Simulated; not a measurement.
Program: an electronic-structure code.

Input file:

```yaml
accuracy: low
crystal:
  lattice:
    - [0.0, 4.281, 4.281]
    - [4.281, 0.0, 4.281]
    - [4.281, 4.281, 0.0]
  atoms:
    - { symbol: Mg, position: [0.0081135, -0.01357018, 0.00885834] }
    - { symbol: O, position: [0.24567587, 0.25095429, 0.26374149] }
    - { symbol: Mg, position: [-0.00462252, -0.00703902, 0.51174962] }
    - { symbol: O, position: [0.24283115, 0.19700756, 0.77597829] }
    - { symbol: Mg, position: [-0.00575658, 0.4854062, 0.02620252] }
    - { symbol: O, position: [0.20332695, 0.76877263, 0.25022841] }
    - { symbol: Mg, position: [-0.03357012, 0.50423306, 0.50843019] }
    - { symbol: O, position: [0.20615544, 0.76745884, 0.78001504] }
    - { symbol: Mg, position: [0.4926537, 0.00921567, 0.0033831] }
    - { symbol: O, position: [0.77620789, 0.23377575, 0.20726226] }
    - { symbol: Mg, position: [0.51837282, -0.06884999, 0.53009649] }
    - { symbol: O, position: [0.79645859, 0.1945323, 0.75452514] }
    - { symbol: Mg, position: [0.56082135, 0.46291357, -0.04333575] }
    - { symbol: O, position: [0.73690801, 0.77309331, 0.24467172] }
    - { symbol: Mg, position: [0.4201954, 0.36601108, 0.40638709] }
    - { symbol: O, position: [0.746875, 0.73595078, 0.77582408] }
    - { symbol: Ga, position: [0.54185581, 0.52100327, 0.55801771], spin: 1.0 }
magnetization:
  spin_polarized: true
basis:
  ecutwfc: 420.0
kpoints:
  mp_grid: { grid: [2, 2, 2] }
hamiltonian:
  xc: pbe
  dispersion: d3bj
  pseudopotentials: { kind: paw, paw: { folder: soft_1 } }
scf:
  occupations: { method: fermi_dirac, width: 0.02 }
  lower_state_search: "off"
  max_iter: 3
md:
  timestep: 1
  n_steps: 25
  ensemble: nvt_nose_hoover
  temperature: 840.0
  initial_velocities: maxwell_boltzmann
  seed: 822421
  nose_hoover: { tau: 200.0, chain_length: 3 }
```

Launched with:

```bash
$ dft run input.yaml --threads 2 --pin off --max-ram 5120MiB --backend cpu --events-out ev --progress --plain --runs-dir out
```

Problem. What does the program answer?

Solution. No converged result was reached.

```
[...]
Error: did not converge after 3 iterations: dr2 = 8.31e-1 (threshold 1.00e-7), under the density mixer `msr1`, which `scf.mixing.algorithm: auto` chose by the deck's other keys (type `scf.mixing.algorithm: msr1` to keep it); raise `scf.max_iter`, which need not help a stalled SCF, or adjust the mixing (`scf.mixing`) or, under a smearing, its width (`scf.occupations.width`, in either direction: another width is another result); this run sums exchange and correlation on more points than the dense …
```

Timing: the run behind this (17 atoms in its input, 3 SCF iterations) lasted 3 s of wall time on 2 threads of Arm Neoverse V2, with a peak memory of 0.54 GiB. The host was shared, so the time is rough. The program was a development build.
